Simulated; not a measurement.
# TiO2: Sb on a Ti site

Aim: put Sb on a Ti site into a supercell of TiO2, relax it, and see where its spin, its levels and any extra charge sit.

Method: DFT PBE, scalar-relativistic, plane waves, PAW.

**1. The structure to begin with**

Symmetry: P4_2/mnm, No. 136, tetragonal system. The conventional cell has a = 4.592 Å, b = 4.592 Å, c = 2.957 Å, α = 90.00°, β = 90.00°, γ = 90.00°. Ti (site symmetry mmm) has 6 O at 1.95 to 1.98 Å as nearest neighbours. O (site symmetry m2m) is surrounded by 3 Ti at 1.95 to 1.98 Å.

As a file:

```cif
data_structure
_symmetry_space_group_name_H-M 'P 1'
_symmetry_Int_Tables_number 1
_cell_length_a 7.1360
_cell_length_b 7.1360
_cell_length_c 10.9242
_cell_angle_alpha 71.540
_cell_angle_beta 71.540
_cell_angle_gamma 80.110
_cell_volume 498.93
loop_
_atom_site_label
_atom_site_type_symbol
_atom_site_fract_x
_atom_site_fract_y
_atom_site_fract_z
_atom_site_occupancy
Ti1 Ti 0.00000 0.00000 0.00000 1
Ti2 Ti 0.25000 0.25000 0.75000 1
Ti3 Ti 0.50000 0.50000 0.00000 1
Ti4 Ti 0.50000 0.50000 0.50000 1
Ti5 Ti 0.75000 0.75000 0.25000 1
Ti6 Ti 0.75000 0.75000 0.75000 1
Ti7 Ti 0.00000 0.00000 0.50000 1
Ti8 Ti 0.25000 0.25000 0.25000 1
Ti9 Ti 0.00000 0.50000 0.00000 1
Ti10 Ti 0.25000 0.75000 0.75000 1
Ti11 Ti 0.50000 0.00000 0.50000 1
Ti12 Ti 0.50000 0.00000 0.00000 1
Ti13 Ti 0.75000 0.25000 0.75000 1
Ti14 Ti 0.75000 0.25000 0.25000 1
Ti15 Ti 0.00000 0.50000 0.50000 1
Ti16 Ti 0.25000 0.75000 0.25000 1
O1 O 0.77128 0.07624 0.92376 1
O2 O 0.02128 0.32624 0.67376 1
O3 O 0.27128 0.57624 0.92376 1
O4 O 0.27128 0.57624 0.42376 1
O5 O 0.52128 0.82624 0.17376 1
O6 O 0.52128 0.82624 0.67376 1
O7 O 0.77128 0.07624 0.42376 1
O8 O 0.02128 0.32624 0.17376 1
O9 O 0.17376 0.97872 0.82624 1
O10 O 0.42376 0.22872 0.57624 1
O11 O 0.67376 0.47872 0.82624 1
O12 O 0.67376 0.47872 0.32624 1
O13 O 0.92376 0.72872 0.07624 1
O14 O 0.92376 0.72872 0.57624 1
O15 O 0.17376 0.97872 0.32624 1
O16 O 0.42376 0.22872 0.07624 1
O17 O 0.97872 0.67376 0.82624 1
O18 O 0.22872 0.92376 0.57624 1
O19 O 0.47872 0.17376 0.32624 1
O20 O 0.47872 0.17376 0.82624 1
O21 O 0.72872 0.42376 0.57624 1
O22 O 0.72872 0.42376 0.07624 1
O23 O 0.97872 0.67376 0.32624 1
O24 O 0.22872 0.92376 0.07624 1
O25 O 0.07624 0.27128 0.92376 1
O26 O 0.32624 0.52128 0.67376 1
O27 O 0.57624 0.77128 0.92376 1
O28 O 0.57624 0.77128 0.42376 1
O29 O 0.82624 0.02128 0.17376 1
O30 O 0.82624 0.02128 0.67376 1
O31 O 0.07624 0.27128 0.42376 1
O32 O 0.32624 0.52128 0.17376 1
```

The runs take a perfect supercell of 48 atoms; the defect goes to fractional position (0.000, 0.000, 0.000).

**2. The perfect supercell**

The input, input.yaml:

```yaml
crystal:
  lattice:
    - [-4.5922, -4.5922, 2.9574]
    - [-4.5922, 4.5922, 2.9574]
    - [-9.1844, 0.0, -5.9148]
  atoms:
    - { symbol: Ti, position: [0.0, 0.0, 0.0] }
    - { symbol: Ti, position: [0.25, 0.25, 0.75] }
    - { symbol: Ti, position: [0.5, 0.5, 0.0] }
    - { symbol: Ti, position: [0.5, 0.5, 0.5] }
    - { symbol: Ti, position: [0.75, 0.75, 0.25] }
    - { symbol: Ti, position: [0.75, 0.75, 0.75] }
    - { symbol: Ti, position: [0.0, 0.0, 0.5] }
    - { symbol: Ti, position: [0.25, 0.25, 0.25] }
    - { symbol: Ti, position: [0.0, 0.5, 0.0] }
    - { symbol: Ti, position: [0.25, 0.75, 0.75] }
    - { symbol: Ti, position: [0.5, 0.0, 0.5] }
    - { symbol: Ti, position: [0.5, 0.0, 0.0] }
    - { symbol: Ti, position: [0.75, 0.25, 0.75] }
    - { symbol: Ti, position: [0.75, 0.25, 0.25] }
    - { symbol: Ti, position: [0.0, 0.5, 0.5] }
    - { symbol: Ti, position: [0.25, 0.75, 0.25] }
    - { symbol: O, position: [0.77128, 0.07624, 0.92376] }
    - { symbol: O, position: [0.02128, 0.32624, 0.67376] }
    - { symbol: O, position: [0.27128, 0.57624, 0.92376] }
    - { symbol: O, position: [0.27128, 0.57624, 0.42376] }
    - { symbol: O, position: [0.52128, 0.82624, 0.17376] }
    - { symbol: O, position: [0.52128, 0.82624, 0.67376] }
    - { symbol: O, position: [0.77128, 0.07624, 0.42376] }
    - { symbol: O, position: [0.02128, 0.32624, 0.17376] }
    - { symbol: O, position: [0.17376, 0.97872, 0.82624] }
    - { symbol: O, position: [0.42376, 0.22872, 0.57624] }
    - { symbol: O, position: [0.67376, 0.47872, 0.82624] }
    - { symbol: O, position: [0.67376, 0.47872, 0.32624] }
    - { symbol: O, position: [0.92376, 0.72872, 0.07624] }
    - { symbol: O, position: [0.92376, 0.72872, 0.57624] }
    - { symbol: O, position: [0.17376, 0.97872, 0.32624] }
    - { symbol: O, position: [0.42376, 0.22872, 0.07624] }
    - { symbol: O, position: [0.97872, 0.67376, 0.82624] }
    - { symbol: O, position: [0.22872, 0.92376, 0.57624] }
    - { symbol: O, position: [0.47872, 0.17376, 0.32624] }
    - { symbol: O, position: [0.47872, 0.17376, 0.82624] }
    - { symbol: O, position: [0.72872, 0.42376, 0.57624] }
    - { symbol: O, position: [0.72872, 0.42376, 0.07624] }
    - { symbol: O, position: [0.97872, 0.67376, 0.32624] }
    - { symbol: O, position: [0.22872, 0.92376, 0.07624] }
    - { symbol: O, position: [0.07624, 0.27128, 0.92376] }
    - { symbol: O, position: [0.32624, 0.52128, 0.67376] }
    - { symbol: O, position: [0.57624, 0.77128, 0.92376] }
    - { symbol: O, position: [0.57624, 0.77128, 0.42376] }
    - { symbol: O, position: [0.82624, 0.02128, 0.17376] }
    - { symbol: O, position: [0.82624, 0.02128, 0.67376] }
    - { symbol: O, position: [0.07624, 0.27128, 0.42376] }
    - { symbol: O, position: [0.32624, 0.52128, 0.17376] }
basis:
  ecutwfc: 420
  fft_grid_basis: typed
kpoints:
  mp_grid: { grid: [2, 2, 1] }
hamiltonian:
  xc: pbe
  pseudopotentials: { kind: paw }
scf:
  occupations: { method: gaussian, width: 0.05 }
output:
  forces: true
  stress: false
  eigenvalues: true
  bader: false
  write_density: true
  volumetric_format: npy
```

Run with:

```sh
> dft run input.yaml --threads 4 --pin off --max-ram 10240MiB --backend cpu --events-out ev --progress --plain --runs-dir out
```

Output (excerpt; [...] marks lines left out):

```text
Warning: RAYON_NUM_THREADS=4 ignored (pool sized by the plan → 4); use --threads N
[...]
Pseudopotentials: kind: paw
Pseudopotential: Ti, paw, valence charge 12, recommended cutoff 420 eV (normal), Ti.paw
Pseudopotential: O, paw, valence charge 6, recommended cutoff 420 eV (normal), O.paw
Functional definition: PBE
[...]
Crystal: 48 atoms, lattice volume = 498.932 Å³
Basis set: ecut = 420 eV, 9765 PW (Γ), exchange–correlation on 96×96×150 points (8 copies of the dense FFT grid, shifted against one another)
Bands: 240, of which v1, the nominal top of the filled ones, is band 192 counted from 1 (191 counted from 0)
Symmetry: 32 space group operations
Space group: P42/mnm (ITA 136), of the structure as read, at distance tolerance 7.9e-5 Å
[...]
SCF iter   7: F=-58218.041797 eV  HF=-58218.041797 eV  |F-HF|=6.89e-8  |Δ(HF+E_count)|=   8.25e-7  Δρ=3.67e-6  dr2=6.62e-8  ethr=2.60e-11  ⟨swp⟩=5.0  Hψ=2741  notcnv=0
[...]
SCF converged after 7 iterations
Free energy (F): -58218.041797 eV
[...]
E sigma→0 (E₀):  -58218.041797 eV
Fermi energy:    10.097296 eV
[...]
--- Forces (eV/Å), atoms counted from 1 ---
  atom   1  Ti     0.00000000    -0.00000000     0.00000000
  atom   2  Ti    -0.00000000    -0.00000000    -0.00000000
  atom   3  Ti    -0.00000000     0.00000000     0.00000000
  atom   4  Ti     0.00000000    -0.00000000    -0.00000000
  atom   5  Ti     0.00000000    -0.00000000     0.00000000
  atom   6  Ti     0.00000000    -0.00000000     0.00000000
  atom   7  Ti    -0.00000000     0.00000000     0.00000000
  atom   8  Ti     0.00000000    -0.00000000     0.00000000
[...]
--- Band table (eV) ---
[...]
```

It took 12 s on 4 threads of Intel Xeon Platinum 8259CL at 2.50GHz (Skylake/Cascade Lake), shared host; peak memory 1.9 GiB.

**3. Relaxing the defect cell**


input.yaml: that of step 2 with these lines changed.

```diff
@@ -6,7 +6,7 @@
   atoms:
-    - { symbol: Ti, position: [0.0, 0.0, 0.0] }
-    - { symbol: Ti, position: [0.25, 0.25, 0.75] }
+    - { symbol: Sb, position: [-0.0041798054, -0.0028316133, 0.0058013854], spin: 0.5 }
+    - { symbol: Ti, position: [0.2474594119, 0.2516901229, 0.7499867829] }
     - { symbol: Ti, position: [0.5, 0.5, 0.0] }
     - { symbol: Ti, position: [0.5, 0.5, 0.5] }
-    - { symbol: Ti, position: [0.75, 0.75, 0.25] }
+    - { symbol: Ti, position: [0.7571884198, 0.7491058722, 0.2533817495] }
     - { symbol: Ti, position: [0.75, 0.75, 0.75] }
@@ -22,3 +22,3 @@
     - { symbol: Ti, position: [0.25, 0.75, 0.25] }
-    - { symbol: O, position: [0.77128, 0.07624, 0.92376] }
+    - { symbol: O, position: [0.7736262895, 0.066467715, 0.926743955], spin: 0.5 }
     - { symbol: O, position: [0.02128, 0.32624, 0.67376] }
@@ -30,3 +30,3 @@
     - { symbol: O, position: [0.02128, 0.32624, 0.17376] }
-    - { symbol: O, position: [0.17376, 0.97872, 0.82624] }
+    - { symbol: O, position: [0.1690441955, 0.9758180788, 0.829097892], spin: 0.5 }
     - { symbol: O, position: [0.42376, 0.22872, 0.57624] }
@@ -34,3 +34,3 @@
     - { symbol: O, position: [0.67376, 0.47872, 0.32624] }
-    - { symbol: O, position: [0.92376, 0.72872, 0.07624] }
+    - { symbol: O, position: [0.9251710066, 0.7182566622, 0.0773224578], spin: 0.5 }
     - { symbol: O, position: [0.92376, 0.72872, 0.57624] }
@@ -45,4 +45,4 @@
     - { symbol: O, position: [0.97872, 0.67376, 0.32624] }
-    - { symbol: O, position: [0.22872, 0.92376, 0.07624] }
-    - { symbol: O, position: [0.07624, 0.27128, 0.92376] }
+    - { symbol: O, position: [0.2306519424, 0.92968073, 0.0720772885], spin: 0.5 }
+    - { symbol: O, position: [0.0692676209, 0.2759919046, 0.9299311644], spin: 0.5 }
     - { symbol: O, position: [0.32624, 0.52128, 0.67376] }
@@ -50,3 +50,3 @@
     - { symbol: O, position: [0.57624, 0.77128, 0.42376] }
-    - { symbol: O, position: [0.82624, 0.02128, 0.17376] }
+    - { symbol: O, position: [0.8186420874, 0.0177660856, 0.1738395507], spin: 0.5 }
     - { symbol: O, position: [0.82624, 0.02128, 0.67376] }
@@ -54,2 +54,4 @@
     - { symbol: O, position: [0.32624, 0.52128, 0.17376] }
+magnetization:
+  spin_polarized: true
 basis:
@@ -67,5 +69,10 @@
   stress: false
-  eigenvalues: true
+  eigenvalues: false
   bader: false
-  write_density: true
+  write_density: false
   volumetric_format: npy
+  populations: true
+relax:
+  adjacent_minimum: "off"
+  max_steps: 25
+  f_tol: 0.05
```

Run with:

```sh
> dft run input.yaml --threads 4 --pin off --max-ram 10240MiB --backend cpu --events-out ev --progress --plain --runs-dir out
```

Output:

```text
settings of this run that can trade accuracy for cost: output.eigenvalues: false. Do not mix this run's numbers with those of runs without the same settings; the input reference describes each key
Warning: RAYON_NUM_THREADS=4 ignored (pool sized by the plan → 4); use --threads N
Engine: dft, x86_64-unknown-linux-gnu
[... 1 set-up line as earlier in the session ...]
Pseudopotential: Sb, paw, valence charge 15, recommended cutoff 420 eV (normal), Sb.paw
[... 3 set-up lines as earlier in the session ...]
  parameter kappa = 0.804
  parameter beta = 0.06672455060314922
  exchange = pbe_x(kappa = kappa, mu = beta*pi^2/3)
  correlation = pbe_c(beta = beta)
Crystal: 48 atoms, lattice volume = 498.932 Å³
Basis set: ecut = 420 eV, 9765 PW (Γ), exchange–correlation on 96×96×150 points (8 copies of the dense FFT grid, shifted against one another)
Bands: 244, of which v1, the nominal top of the filled ones, is band 194 counted from 1 (193 counted from 0)
Symmetry: 1 space group operations
Space group: P1 (ITA 1), of the structure as read, at distance tolerance 7.9e-5 Å
Magnetic group: BNS 1.1 (UNI 1), of the structure as read, at distance tolerance 7.9e-5 Å
k-points: 4
Non-local potential: Sb, projectors of the file, l = 0: 2, l = 1: 2, l = 2: 2, l = 3: 2
Non-local potential: Ti, projectors of the file, l = 0: 3, l = 1: 2, l = 2: 3, l = 3: 1
Non-local potential: O, projectors of the file, l = 0: 2, l = 1: 2, l = 2: 1
PAW form: soft (Blöchl's): semilocal exchange-correlation on the pseudo side does not see the compensation charge
PAW one-centre angular grid: Sb, 590 points (default); XC on 64 Gauss nodes
PAW one-centre angular grid: Ti, 590 points (default); XC on 64 Gauss nodes
PAW one-centre angular grid: O, 110 points (default); XC on 64 Gauss nodes
Initial density: superposition of atomic densities (chi_scale 0.1, normalization cell, long waves kept (reshape's long-wave potential 0.13 eV rms))
Starting moments: Σ|m| = 3.5 μB on 7 of 48 sites
Initial wavefunctions: pseudopotential atomic-orbital guess
Functional: x = pbe(κ = 0.804, μ = 0.2195149727645171), c = pbe(β = 0.06672455060314922)
SCF iter   1: F=—  HF=-62190.520259 eV  |F-HF|=—  |Δ(HF+E_count)|=         —  Δρ=4.02e-2 (↑4.02e-2 ↓3.56e-2)  dr2=4.52e1  dr2_m=6.74e-1  M=0.037 μB ∫|m|=1.613 μB  β_m=0.30  ethr=3.10e-3  ⟨swp⟩=5.9  Hψ=7267  notcnv=0  defer=14
Mixer restart at iter 1: flushing history
preconditioner: auto → Resta (q_TF=auto, 2.615 Å⁻¹)  ε∞=8.5  [insulator: Δε(μ)=0.053 eV  Ē_g=9.714 eV  σ=0.050 eV  W_gap=0.54  n_scr=140 (ndim 8)  ℏωp=26.7 eV  f_vac=0.000  D(μ)=12.11/eV (n_scr^D=74)  ε∞_Penn≈8.5]
spin=Collinear: Resta preconditioning applied to the charge; magnetization (m = ρ↑ − ρ↓) channel mixes plain (no charge-response kernel on spin).
SCF iter   2: F=—  HF=-62186.297002 eV  |F-HF|=—  |Δ(HF+E_count)|=    4.22e0  Δρ=2.51e-2 (↑2.39e-2 ↓2.51e-2)  dr2=1.60e1  dr2_m=4.74e-1  M=-0.014 μB ∫|m|=1.054 μB  β_m=0.48  ethr=3.10e-3  ⟨swp⟩=3.0  Hψ=3282  notcnv=0  defer=337
SCF iter   3: F=—  HF=-62194.105062 eV  |F-HF|=—  |Δ(HF+E_count)|=    7.81e0  Δρ=1.45e-2 (↑1.18e-2 ↓1.45e-2)  dr2=3.00e0  dr2_m=1.20e-1  M=-0.138 μB ∫|m|=0.512 μB  β_m=0.56  ethr=3.10e-3  ⟨swp⟩=2.0  Hψ=3044  notcnv=0  defer=332
SCF iter   4: F=—  HF=-62196.279016 eV  |F-HF|=—  |Δ(HF+E_count)|=    2.17e0  Δρ=8.58e-3 (↑7.87e-3 ↓8.58e-3)  dr2=1.34e0  dr2_m=2.55e-2  M=-0.070 μB ∫|m|=0.272 μB  β_m=0.58  ethr=7.74e-4  ⟨swp⟩=2.4  Hψ=3315  notcnv=0  defer=326
SCF iter   5: F=—  HF=-62196.425722 eV  |F-HF|=—  |Δ(HF+E_count)|=   1.47e-1  Δρ=3.72e-3 (↑3.72e-3 ↓3.63e-3)  dr2=3.44e-1  dr2_m=1.59e-3  M=-0.154 μB ∫|m|=0.240 μB  β_m=0.61  ethr=3.45e-4  ⟨swp⟩=2.5  Hψ=3264  notcnv=0  defer=326
SCF iter   6: F=—  HF=-62196.457599 eV  |F-HF|=—  |Δ(HF+E_count)|=   3.19e-2  Δρ=2.35e-3 (↑2.07e-3 ↓2.35e-3)  dr2=1.40e-1  dr2_m=5.74e-4  M=-0.112 μB ∫|m|=0.176 μB  β_m=0.57  ethr=8.90e-5  ⟨swp⟩=2.2  Hψ=2790  notcnv=0  defer=326
[... 116 lines left out ...]
    - { symbol: O, position: [0.2706817699576956, 0.5784574154244053, 0.9247542589254205] }
    - { symbol: O, position: [0.2725609807267996, 0.5747208274568094, 0.4253533566980973] }
    - { symbol: O, position: [0.5217291653737706, 0.8252316493299646, 0.17493609814862385] }
    - { symbol: O, position: [0.521407658062923, 0.8259243418473821, 0.6739070256461347] }
    - { symbol: O, position: [0.7709868432218374, 0.07582456213173427, 0.42446215920833946] }
    - { symbol: O, position: [0.021641351645354467, 0.32366793228619567, 0.17386970889113154] }
    - { symbol: O, position: [0.1770235277142442, 0.9800085495480968, 0.8225858869513287] }
    - { symbol: O, position: [0.42452139927414373, 0.22838817673073636, 0.575012838054122] }
    - { symbol: O, position: [0.6727970538487777, 0.47815558200046704, 0.8256727314127171] }
    - { symbol: O, position: [0.6722481312513359, 0.4757141220310492, 0.32742385113945927] }
    - { symbol: O, position: [0.9211522748658981, 0.7236234427702369, 0.0785769867212549] }
    - { symbol: O, position: [0.9237711746357078, 0.7274460865891139, 0.5763110220462955] }
    - { symbol: O, position: [0.17395343620386047, 0.9765606950512795, 0.32659548832942] }
    - { symbol: O, position: [0.42314120853224896, 0.2274663131789775, 0.07590801364021774] }
    - { symbol: O, position: [0.977400515420947, 0.6756339831615531, 0.8266840222863685] }
    - { symbol: O, position: [0.22801302045194707, 0.9237153570757994, 0.5761564049681992] }
    - { symbol: O, position: [0.47755534865180815, 0.17344774900031112, 0.32682715068249546] }
    - { symbol: O, position: [0.4774929443844178, 0.1741450709744854, 0.8259009086913136] }
    - { symbol: O, position: [0.7270486731720018, 0.4244767400517407, 0.5753830235714187] }
    - { symbol: O, position: [0.7282947573006769, 0.4209737119404272, 0.07592805807894829] }
    - { symbol: O, position: [0.9778006650413249, 0.6728615020907736, 0.32667477680446116] }
    - { symbol: O, position: [0.22886296165461906, 0.9226189235360904, 0.07696256269392732] }
    - { symbol: O, position: [0.07790247603077782, 0.2757218405763011, 0.9220577223841061] }
    - { symbol: O, position: [0.3271721985472689, 0.5235167493951327, 0.6731797167486272] }
    - { symbol: O, position: [0.5760749285901757, 0.7720218312318735, 0.9247465885614132] }
    - { symbol: O, position: [0.5747330930906216, 0.7707759695801997, 0.4257039689231814] }
    - { symbol: O, position: [0.8220053430795333, 0.019324224887415253, 0.17801195968485883] }
    - { symbol: O, position: [0.8249506404899323, 0.022842712371561963, 0.6741238652427907] }
    - { symbol: O, position: [0.07536387122994528, 0.27216543222406564, 0.4242107784282848] }
    - { symbol: O, position: [0.32617166780509865, 0.5212528402776868, 0.17508277823853519] }
--- Löwdin populations: 48 sites ---
  site symbol       q [e]    m [muB]
     0     Sb     12.7656    -0.0000
     1     Ti     10.6427    -0.0001
     2     Ti     10.6456    -0.0000
     3     Ti     10.6568    -0.0001
     4     Ti     10.6427    -0.0001
     5     Ti     10.6433    -0.0000
     6     Ti     10.6431    -0.0000
     7     Ti     10.6435    -0.0000
     8     Ti     10.6463    -0.0000
     9     Ti     10.6431    -0.0000
    10     Ti     10.6408    -0.0001
    11     Ti     10.6413     0.0000
    12     Ti     10.6432     0.0000
    13     Ti     10.6433    -0.0000
    14     Ti     10.6459     0.0000
    15     Ti     10.6434     0.0000
    16      O      6.7327    -0.0000
    17      O      6.6466     0.0000
    18      O      6.6530     0.0000
    19      O      6.6357     0.0000
    20      O      6.6513    -0.0000
    21      O      6.6488     0.0000
    22      O      6.6480     0.0000
    23      O      6.6526     0.0000
    24      O      6.7421     0.0000
    25      O      6.6207     0.0000
    26      O      6.6506    -0.0000
    27      O      6.6256     0.0000
    28      O      6.7461     0.0000
    29      O      6.6513    -0.0000
    30      O      6.6503    -0.0000
    31      O      6.6498    -0.0000
    32      O      6.6525     0.0000
    33      O      6.6478     0.0000
    34      O      6.6483     0.0000
    35      O      6.6525     0.0000
    36      O      6.6355     0.0000
    37      O      6.6527     0.0000
    38      O      6.6482     0.0000
    39      O      6.7328    -0.0000
    40      O      6.7463     0.0000
    41      O      6.6259     0.0000
    42      O      6.6498    -0.0000
    43      O      6.6212     0.0000
    44      O      6.7418     0.0000
    45      O      6.6503    -0.0000
    46      O      6.6512    -0.0000
    47      O      6.6505    -0.0000
  spilling = 0.003506 (of n_electrons = 387.000000)
settings of this run that can trade accuracy for cost: output.eigenvalues: false. Do not mix this run's numbers with those of runs without the same settings; the input reference describes each key
```

It took 4.1 min on 4 threads of Intel Xeon Platinum 8259CL at 2.50GHz (Skylake/Cascade Lake), shared host; peak memory 2.7 GiB.

```tsv
step	energy from step 1 (eV)	largest force component (eV/Å)
1	0.000	2.567
2	-0.409	0.729
3	-0.460	0.228
4	-0.476	0.039
5	-0.476	0.039
```

[end of part 1 of 4]
